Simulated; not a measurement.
Runs of the program on RuRh. The structure is hexagonal, space group P-6m2 (No. 187). The conventional cell has a = 2.709 Å, b = 2.709 Å, c = 4.298 Å, α = 90.00°, β = 90.00°, γ = 120.00°. Rh (site symmetry -6m2) has 6 Ru at 2.66 Å and 6 Rh at 2.71 Å as nearest neighbours. Around Ru (site symmetry -6m2) lie 6 Rh at 2.66 Å and 6 Ru at 2.71 Å. The cell comes from a database or a generator and needn't be the stable form of this composition.

| task | level | cell | cutoff (eV) | points for each segment of the path | gap on the mesh (eV) | pressure (GPa) | relaxed volume (Å³/atom) |
| --- | --- | --- | --- | --- | --- | --- | --- |
| band structure | HSE03 | as given | 420 | 4 | none | -6.4 | - |
| single point | r2SCAN0 | as given | 500 | - | none | -11.7 | - |
| relaxation of cell and atoms | HSE03 | relaxed | 420 | - | none | 0.0 | (a) |
| single point | PBE0 | as given | 420 | - | none | (c) | - |
| relaxation of cell and atoms | HSEsol | relaxed | 420 | - | none | 0.0 | 13.07 |
| single point | PBEsol0 | as given | 420 | - | none | (b) | - |
| single point | r2SCANh | as given | 500 | - | none | -5.2 | - |
| single point | B3LYP | as given | 420 | - | none | 7.0 | - |

Alike in all rows: potentials or basis built-in PAW; no spin polarisation; k mesh 6 × 6 × 3; smearing fermi-dirac 0.05 eV; the mesh is coarse, so values aren't converged.

Q: Fill in the values left out.

A: (a) 13.38; (b) -15.1; (c) -7.5.

Caveats: all runs use coarse meshes; the PAW data sets come from PBE, with cores solved anew for the run's functional, which leaves a small shift of forces and pressure; the thresholds are loose for stress (some runs); the plane-wave basis is chosen anew once the cell has moved, so the energies of steps on either side of that aren't comparable (some runs); so large a pressure means that the cell lies far from this level's equilibrium, or that cutoff or potentials fall short (some runs).

A k mesh can miss the band edges, and the runs leave out spin-orbit coupling on Rh, Ru.

A gap of «none» marks a metal or a gap under the smearing width.

Time and hardware: 8 timed runs behind this (inputs of 2 atoms) took 9.9 to 54 s of wall time each (median 12 s), on one NVIDIA H100 GPU, with 2 threads of AMD EPYC 7R13 (Zen 3). Of these: PBEsol0 single point, 9.9 s; r2SCANh single point, 10 s; r2SCAN0 single point, 12 s; PBE0 single point, 13 s; HSEsol cell relaxation, 46 s; HSE03 cell relaxation, 54 s. Each time covers all that its run computed. The hosts were shared with other jobs. The program was a development build.
